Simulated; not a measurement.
# PNO: short molecular dynamics, part 2 of 3

Aim: for PNO, run short molecular dynamics at set temperatures.

DFT PBEsol, scalar-relativistic, plane waves, PAW. Earlier steps stand in the parts before.

## (7) A check of the last frame with more k-points

The input, input.yaml:

```yaml
crystal:
  lattice:
    - [6.5868478603, 0.0, 0.0098798761]
    - [0.0, -6.596667391, 0.0]
    - [-0.5117633318, 0.0, -7.0094525193]
  atoms:
    - { symbol: P, position: [0.3704435196, 0.8486819048, 0.5024951893] }
    - { symbol: P, position: [0.8740381751, 0.3517992879, 0.4998179487] }
    - { symbol: P, position: [0.387084419, 0.3553034492, 0.0032380223] }
    - { symbol: P, position: [0.8824860553, 0.8651107544, 0.0046132888] }
    - { symbol: P, position: [0.1431781715, 0.1477420805, 0.2550603856] }
    - { symbol: P, position: [0.6295129216, 0.6383442296, 0.2538325564] }
    - { symbol: P, position: [0.1278245012, 0.6240742337, 0.7602934971] }
    - { symbol: P, position: [0.6242994166, 0.1364214659, 0.7511724974] }
    - { symbol: "N", position: [0.4340251863, 0.6725666869, 0.3747939199] }
    - { symbol: "N", position: [0.9534211426, 0.1792381089, 0.3694564465] }
    - { symbol: "N", position: [0.4382993621, 0.1791198026, 0.8702128756] }
    - { symbol: "N", position: [0.9605880332, 0.6724340915, 0.8977077435] }
    - { symbol: "N", position: [0.2035235028, 0.3282998711, 0.1354123871] }
    - { symbol: "N", position: [0.6900215949, 0.8223938251, 0.1288718251] }
    - { symbol: "N", position: [0.1891040776, 0.8104921209, 0.627116664] }
    - { symbol: "N", position: [0.6811885358, 0.3113078138, 0.6182514371] }
    - { symbol: O, position: [0.1003156852, 0.9376830567, 0.1360071916] }
    - { symbol: O, position: [0.5815769964, 0.4361744879, 0.1329563957] }
    - { symbol: O, position: [0.0727636455, 0.4204882698, 0.6353212885] }
    - { symbol: O, position: [0.5711127029, 0.9286708982, 0.6337725544] }
    - { symbol: O, position: [0.3309442932, 0.0560855317, 0.3947181022] }
    - { symbol: O, position: [0.8278306615, 0.5614065051, 0.3768977037] }
    - { symbol: O, position: [0.334944133, 0.5593076374, 0.8798720627] }
    - { symbol: O, position: [0.8356690069, 0.058813239, 0.873880614] }
basis:
  ecutwfc: 420
kpoints:
  mp_grid: { grid: [4, 4, 4] }
hamiltonian:
  xc: pbesol
scf:
  occupations: { method: fermi_dirac, width: 0.0259 }
output:
  forces: true
  stress: true
  eigenvalues: true
  populations: true
```

Command:

```
$ dft run input.yaml --threads 4 --pin off --max-ram 9216MiB --backend cpu --events-out ev --progress --plain --runs-dir out
```

The program printed, cut to the lines that bear on the results:

```text
Warning: RAYON_NUM_THREADS=4 ignored (pool sized by the plan → 4); use --threads N
[...]
Pseudopotentials: kind: paw
Pseudopotential: P, paw, valence charge 5, recommended cutoff 420 eV (normal), P.paw
Pseudopotential: N, paw, valence charge 5, recommended cutoff 420 eV (normal), N.paw
Pseudopotential: O, paw, valence charge 6, recommended cutoff 420 eV (normal), O.paw
Functional definition: PBEsol
[...]
Crystal: 24 atoms, lattice volume = 304.536 Å³
[...]
     4      P      2.9811
     5      P      2.9837
     6      P      2.9936
     7      P      2.9847
     8      N      5.9569
     9      N      5.9665
    10      N      5.9430
    11      N      5.9650
    12      N      5.9467
    13      N      5.9485
    14      N      5.9674
    15      N      5.9482
    16      O      6.7119
    17      O      6.7216
    18      O      6.7081
    19      O      6.7345
    20      O      6.7279
    21      O      6.7076
    22      O      6.7116
    23      O      6.7000
  spilling = 0.021211 (of n_electrons = 128.000000)
```

Run time: 47 s. Hardware: 4 threads of Arm Neoverse V1, shared host; peak memory 1.3 GiB.

By site:

```tsv
atom	Löwdin electrons
P1	2.97
P2	3.00
P3	2.98
P4	3.02
P5	2.98
P6	2.98
P7	2.99
P8	2.98
N9	5.96
N10	5.97
N11	5.94
N12	5.97
N13	5.95
N14	5.95
N15	5.97
N16	5.95
O17	6.71
O18	6.72
O19	6.71
O20	6.73
O21	6.73
O22	6.71
O23	6.71
O24	6.70
```

The Löwdin counts miss 2.72 of the 128 electrons, which the atomic orbitals do not span, so they are no charges.

Against the trajectory's mesh the free energy moves by +0.1 meV/atom and the forces by up to 0.001 eV/Å.

## (8) Dynamics at 900 K

294 steps of 2 fs with a Langevin thermostat, velocities drawn for 900 K, at 1.02 times the reference volume. The positions go on from an earlier stage's last frame.

input.yaml, as its differences from that of step 7:

```diff
@@ -2,5 +2,5 @@
   lattice:
-    - [6.5868478603, 0.0, 0.0098798761]
-    - [0.0, -6.596667391, 0.0]
-    - [-0.5117633318, 0.0, -7.0094525193]
+    - [6.6304706406, 0.0, 0.0099453076]
+    - [0.0, -6.6403552032, 0.0]
+    - [-0.5151525918, 0.0, -7.0558740875]
   atoms:
@@ -8,4 +8,4 @@
     - { symbol: P, position: [0.8740381751, 0.3517992879, 0.4998179487] }
-    - { symbol: P, position: [0.387084419, 0.3553034492, 0.0032380223] }
-    - { symbol: P, position: [0.8824860553, 0.8651107544, 0.0046132888] }
+    - { symbol: P, position: [0.387084419, 0.3553034492, 1.0032380223] }
+    - { symbol: P, position: [0.8824860553, 0.8651107544, 1.0046132888] }
     - { symbol: P, position: [0.1431781715, 0.1477420805, 0.2550603856] }
@@ -33,3 +33,3 @@
 kpoints:
-  mp_grid: { grid: [4, 4, 4] }
+  mp_grid: { grid: [2, 2, 2], shift: [0.5, 0.5, 0.5] }
 hamiltonian:
@@ -37,3 +37,5 @@
 scf:
-  occupations: { method: fermi_dirac, width: 0.0259 }
+  occupations: { method: fermi_dirac, width: 0.0776 }
+  lower_state_search: "off"
+  convergence: { dr2_threshold: 1.0e-07 }
 output:
@@ -41,3 +43,9 @@
   stress: true
-  eigenvalues: true
-  populations: true
+md:
+  timestep: 2.0
+  n_steps: 294
+  ensemble: nvt_langevin
+  temperature: 900.0
+  initial_velocities: maxwell_boltzmann
+  seed: 85326
+  friction: 0.02
```

Command:

```
$ dft run input.yaml --threads 4 --pin off --max-ram 9216MiB --backend cpu --events-out ev --progress --plain --runs-dir out
```

The program printed, cut to the lines that bear on the results:

```text
Warning: md: disabling space-group detection — thermal motion breaks the input geometry's symmetry, so no spatial operation reduces the k-mesh or symmetrises the density; time reversal is kept, so that k and −k are solved as one point where they differ and the mesh holds both, and exact [...]
Warning: output.stress: scf.convergence.dr2_threshold = 1e-7 eV (the SCF's general default) is looser than the 2.4e-9 eV advised for a printed stress (1e-10 eV for each atom of the cell: 24). What an SCF threshold leaves in a stress goes as its square root, and in the free energy as the [...]
Warning: RAYON_NUM_THREADS=4 ignored (pool sized by the plan → 4); use --threads N
[...]
Pseudopotentials: kind: paw
[...]
md step     0: t =     0.00 fs  T =   862.5 K  F+E_penalty+E_count = -13442.81752508 eV  E_kin = 2.675682 eV  P_inst = -4.2932 GPa  (9 SCF iters)
[...]
md step    12: t =    24.00 fs  T =   673.5 K  F+E_penalty+E_count = -13441.66638962 eV  E_kin = 2.089353 eV  P_inst = -1.7915 GPa  (7 SCF iters)
[...]
md step    24: t =    48.00 fs  T =   707.4 K  F+E_penalty+E_count = -13441.01681024 eV  E_kin = 2.194677 eV  P_inst = 2.3145 GPa  (7 SCF iters)
[...]
md step    36: t =    72.00 fs  T =  1049.5 K  F+E_penalty+E_count = -13441.27971434 eV  E_kin = 3.255759 eV  P_inst = -1.4164 GPa  (7 SCF iters)
[...]
md step    48: t =    96.00 fs  T =   989.7 K  F+E_penalty+E_count = -13440.74187770 eV  E_kin = 3.070206 eV  P_inst = 0.2163 GPa  (7 SCF iters)
md step    49: t =    98.00 fs  T =  1010.4 K  F+E_penalty+E_count = -13440.82452305 eV  E_kin = 3.134653 eV  P_inst = 0.2674 GPa  (8 SCF iters)
```

## (9) The output, continued: dynamics (nvt_langevin) at 900 K, volume x 1.02

The log, continued, cut to the lines that bear on the results:

```text
md step    50: t =   100.00 fs  T =   827.4 K  F+E_penalty+E_count = -13440.63244869 eV  E_kin = 2.566945 eV  P_inst = 0.4596 GPa  (9 SCF iters)
[...]
md step    84: t =   168.00 fs  T =   981.9 K  F+E_penalty+E_count = -13441.40432627 eV  E_kin = 3.045938 eV  P_inst = -1.5109 GPa  (7 SCF iters)
[...]
md step   118: t =   236.00 fs  T =   957.1 K  F+E_penalty+E_count = -13440.61095360 eV  E_kin = 2.969138 eV  P_inst = 2.0550 GPa  (7 SCF iters)
[...]
md step   186: t =   372.00 fs  T =   918.6 K  F+E_penalty+E_count = -13441.02805401 eV  E_kin = 2.849666 eV  P_inst = -2.9454 GPa  (7 SCF iters)
md step   187: t =   374.00 fs  T =  1000.9 K  F+E_penalty+E_count = -13441.20572038 eV  E_kin = 3.104946 eV  P_inst = -2.6915 GPa  (7 SCF iters)
md step   188: t =   376.00 fs  T =   954.2 K  F+E_penalty+E_count = -13441.08292159 eV  E_kin = 2.960307 eV  P_inst = -1.8159 GPa  (7 SCF iters)
```

## (10) The output, continued: dynamics (nvt_langevin) at 900 K, volume x 1.02

Output, continued, cut to the lines that bear on the results:

```text
md step   189: t =   378.00 fs  T =   914.0 K  F+E_penalty+E_count = -13440.83127051 eV  E_kin = 2.835478 eV  P_inst = -0.4569 GPa  (7 SCF iters)
[...]
md step   215: t =   430.00 fs  T =   905.7 K  F+E_penalty+E_count = -13440.68421037 eV  E_kin = 2.809672 eV  P_inst = -1.8142 GPa  (7 SCF iters)
[...]
md step   241: t =   482.00 fs  T =   935.4 K  F+E_penalty+E_count = -13440.07501898 eV  E_kin = 2.901909 eV  P_inst = 2.5086 GPa  (7 SCF iters)
[...]
  atom   7  P     -2.30202776     0.92061609    -0.30297199
  atom   8  P      3.38575515    -3.53152645    -1.49377804
[...]
--- Stress (GPa, compression-positive) ---
        3.219993      -2.603299      -1.514289
       -2.603300      -0.351628       0.045788
       -1.514294       0.045791       0.853837
  P = ⅓ Tr σ = 1.2407 GPa (12.407 kbar)
--- MD trajectory: 294 steps, t = 0.0 → 588.0 fs ---
  final state: T = 746.5 K   F+E_penalty+E_count = -13441.07752904 eV   E_kin = 2.315926 eV
```

It took 16 min on 4 threads of Arm Neoverse V1, shared host; peak memory 0.82 GiB.

## (11) The trajectory in numbers

One row in 16; energies are changes from the first frame, and the pressure holds the kinetic part:

```tsv
time (fs)	T (K)	potential (meV/atom)	pressure (GPa)
0.0	862	0.0	-4.3
32.0	729	55.2	-0.6
64.0	968	69.3	1.1
96.0	990	86.5	0.2
128.0	774	103.1	1.8
160.0	842	80.1	-0.2
192.0	825	117.2	-2.6
224.0	1180	71.3	3.6
256.0	1144	47.2	-0.8
288.0	723	93.6	-0.8
320.0	821	86.6	0.8
352.0	804	83.2	-0.8
384.0	1046	78.4	2.0
416.0	1018	67.9	-0.2
448.0	1365	86.4	-0.7
480.0	1014	117.4	2.6
512.0	1013	82.3	-0.4
544.0	987	73.0	0.7
576.0	897	80.5	3.0
```

Frames as positions (Å) and forces (eV/Å):

```xyz
24
Lattice="6.630 0.000 0.010 0.000 -6.640 0.000 -0.515 0.000 -7.056" Properties=species:S:1:pos:R:3:forces:R:3 pbc="T T T" time_fs=392.0 T_K=789
P     2.606   -5.764   -3.625   -0.052    0.572   -0.034
P     5.843   -2.333   -3.665    1.864   -5.788   -1.948
P     2.316   -2.397   -7.059   -0.155   -1.619   -1.567
P     5.614   -5.748   -7.285    1.720   -3.234   -0.051
P     1.142   -1.018   -2.014    0.274    2.874    1.610
P     4.335   -4.290   -1.925    4.133    0.422    4.796
P     0.809   -4.405   -5.435   -2.491    1.861    0.675
P     4.091   -0.876   -5.419    2.178    0.345   -2.397
N     3.216   -4.539   -2.836   -4.929   -1.060   -3.190
N     6.632   -1.220   -3.073    2.436    3.210    3.500
N     2.814   -1.232   -6.181   -1.534   -0.073   -0.686
N     6.092   -4.607   -6.351    2.338    0.721    1.618
N     1.604   -2.015   -0.945    1.222   -2.804    0.951
N     4.869   -5.575   -1.106   -0.666    1.095   -1.348
N     1.313   -5.554   -4.492    0.553   -0.737    0.267
N     4.768   -1.984   -4.646   -1.472   -1.850    1.058
O     0.861   -6.317   -1.043   -1.553    0.218   -0.793
O     4.095   -3.191   -0.723   -0.341    1.168   -1.670
O     0.445   -3.167   -4.440    0.029   -0.012   -1.134
O     3.814   -6.263   -4.550    0.608    1.164    0.070
O     2.548   -0.414   -2.645   -1.535    0.035   -0.906
O     5.537   -3.685   -2.796   -0.238    1.189    0.867
O     2.085   -3.779   -6.194   -1.455    0.192    0.086
O     5.334   -0.565   -6.467   -0.932    2.113    0.225
24
Lattice="6.630 0.000 0.010 0.000 -6.640 0.000 -0.515 0.000 -7.056" Properties=species:S:1:pos:R:3:forces:R:3 pbc="T T T" time_fs=588.0 T_K=746
P     2.251   -5.724   -3.536    0.258    0.120    0.638
P     5.588   -2.297   -3.840   -0.488   -0.717    5.175
P     2.157   -2.311   -7.189   -1.134    0.683    0.916
P     5.552   -5.621   -7.094   -2.062   -0.083    2.068
P     0.660   -1.000   -1.827    0.265   -0.970    0.410
P     4.169   -4.218   -1.822   -0.679   -3.024   -0.382
P     0.708   -4.087   -5.373   -2.302    0.921   -0.303
P     3.795   -0.736   -5.370    3.386   -3.532   -1.494
N     2.759   -4.920   -2.339    2.480    3.157    1.002
N     5.971   -1.382   -2.552   -0.453    0.228   -1.123
N     2.682   -1.091   -6.349   -2.418    0.160   -1.147
N     6.149   -4.389   -6.336   -0.355   -0.131    0.420
N     1.396   -2.194   -1.041   -0.258    1.134   -0.132
N     4.833   -5.358   -0.909   -1.580    1.644   -1.371
N     1.081   -5.243   -4.461    1.257   -1.642    1.144
N     4.307   -2.099   -4.657   -0.533    0.874   -0.330
O     0.479   -6.344   -0.877    2.650   -1.654   -1.653
O     3.881   -2.950   -0.869    1.188   -0.271   -1.565
O     0.346   -2.722   -4.425    0.528   -1.458   -1.850
O     3.645   -6.252   -4.359   -2.330    2.024    1.456
O     1.706   -0.392   -2.841    0.739   -0.955   -1.051
O     5.156   -3.756   -2.983   -0.211    0.217    0.165
O     1.906   -3.575   -6.173    1.508    1.016   -0.680
O     5.129   -0.362   -6.177    0.546    2.258   -0.313
```

Pair distribution functions g(r) over the second half, up to half the cell's height:

```tsv
r (Å)	N-P	O-P	O-O	N-O
1.35	0.0	0.0	0.0	0.0
1.45	1.6	0.3	0.0	0.0
1.55	16.9	9.6	0.0	0.0
1.65	6.3	11.4	0.0	0.0
1.75	0.1	2.2	0.0	0.0
1.85	0.0	0.1	0.0	0.0
1.95	0.0	0.0	0.0	0.0
2.05	0.0	0.0	0.0	0.0
2.15	0.0	0.0	0.1	0.0
2.25	0.0	0.0	0.5	0.0
2.35	0.0	0.0	2.6	0.5
2.45	0.0	0.0	3.4	2.5
2.55	0.0	0.0	2.7	6.7
2.65	0.0	0.0	0.7	5.5
2.75	0.0	0.0	0.2	2.4
2.85	0.0	0.0	0.0	0.5
2.95	0.0	0.0	0.0	0.1
3.05	0.0	0.3	0.0	0.1
3.15	0.1	0.5	0.1	0.5
3.25	0.5	1.9	0.3	0.8
```

## (12) The last frame on a finer mesh

The input, input.yaml:

```yaml
crystal:
  lattice:
    - [6.6304706406, 0.0, 0.0099453076]
    - [0.0, -6.6403552032, 0.0]
    - [-0.5151525918, 0.0, -7.0558740875]
  atoms:
    - { symbol: P, position: [0.378482274, 0.8620065077, 0.5016389153] }
    - { symbol: P, position: [0.8852195126, 0.3459780502, 0.5454050324] }
    - { symbol: P, position: [0.4045582504, 0.3480085529, 0.0194740883] }
    - { symbol: P, position: [0.9155155401, 0.8465360708, 0.0066366778] }
    - { symbol: P, position: [0.1197010472, 0.150644993, 0.2590843343] }
    - { symbol: P, position: [0.6488650123, 0.6352040611, 0.2591150596] }
    - { symbol: P, position: [0.1660057442, 0.6154181435, 0.761727348] }
    - { symbol: P, position: [0.6315549963, 0.1109114897, 0.7620047615] }
    - { symbol: "N", position: [0.4419198689, 0.7409277309, 0.3321275073] }
    - { symbol: "N", position: [0.9286730003, 0.2081459101, 0.3629748303] }
    - { symbol: "N", position: [0.4745286075, 0.1642654355, 0.9004333141] }
    - { symbol: "N", position: [0.9972602522, 0.6610212064, 0.8993468133] }
    - { symbol: "N", position: [0.2220734668, 0.3304787532, 0.1478622967] }
    - { symbol: "N", position: [0.7390693215, 0.8068767326, 0.12983803] }
    - { symbol: "N", position: [0.2122197658, 0.7895654717, 0.6325382124] }
    - { symbol: "N", position: [0.7009851329, 0.3161206173, 0.6609712305] }
    - { symbol: O, position: [0.081897968, 0.9554291444, 0.1243923009] }
    - { symbol: O, position: [0.5949864265, 0.4443085733, 0.1239610574] }
    - { symbol: O, position: [0.1009498474, 0.4098462438, 0.6272899302] }
    - { symbol: O, position: [0.5977644964, 0.9415746898, 0.6186924666] }
    - { symbol: O, position: [0.2885806438, 0.0590125216, 0.4029909413] }
    - { symbol: O, position: [0.8105395779, 0.5656073619, 0.4239719621] }
    - { symbol: O, position: [0.3554575383, 0.5383738711, 0.8754138286] }
    - { symbol: O, position: [0.8416197513, 0.0544643126, 0.8766296282] }
basis:
  ecutwfc: 420
kpoints:
  mp_grid: { grid: [4, 4, 4] }
hamiltonian:
  xc: pbesol
scf:
  occupations: { method: fermi_dirac, width: 0.0776 }
output:
  forces: true
  stress: true
  eigenvalues: true
  populations: true
```

Command:

```
$ dft run input.yaml --threads 4 --pin off --max-ram 9216MiB --backend cpu --events-out ev --progress --plain --runs-dir out
```

The program printed, cut to the lines that bear on the results:

```text
Warning: RAYON_NUM_THREADS=4 ignored (pool sized by the plan → 4); use --threads N
[...]
Pseudopotentials: kind: paw
Pseudopotential: P, paw, valence charge 5, recommended cutoff 420 eV (normal), P.paw
Pseudopotential: N, paw, valence charge 5, recommended cutoff 420 eV (normal), N.paw
Pseudopotential: O, paw, valence charge 6, recommended cutoff 420 eV (normal), O.paw
Functional definition: PBEsol
[...]
Crystal: 24 atoms, lattice volume = 310.627 Å³
[...]
     4      P      2.9692
     5      P      2.9996
     6      P      2.9553
     7      P      2.9404
     8      N      5.9573
     9      N      5.9637
    10      N      5.9830
    11      N      5.9670
    12      N      5.9496
    13      N      5.9788
    14      N      5.9664
    15      N      5.9504
    16      O      6.7187
    17      O      6.7026
    18      O      6.6983
    19      O      6.6873
    20      O      6.7377
    21      O      6.7285
    22      O      6.7171
    23      O      6.7360
  spilling = 0.021335 (of n_electrons = 128.000000)
```

It took 45 s on 4 threads of Arm Neoverse V1, shared host; peak memory 1.3 GiB.

By site:

```tsv
atom	Löwdin electrons
P1	2.99
P2	3.03
P3	2.97
P4	2.97
P5	2.97
P6	3.00
P7	2.96
P8	2.94
N9	5.96
N10	5.96
N11	5.98
N12	5.97
N13	5.95
N14	5.98
N15	5.97
N16	5.95
O17	6.72
O18	6.70
O19	6.70
O20	6.69
O21	6.74
O22	6.73
O23	6.72
O24	6.74
```

The Löwdin counts miss 2.73 of the 128 electrons, which the atomic orbitals do not span, so they are no charges.

Against the trajectory's mesh the free energy moves by +0.0 meV/atom and the forces by up to 0.001 eV/Å.

(Continued in part 3 of 3.)
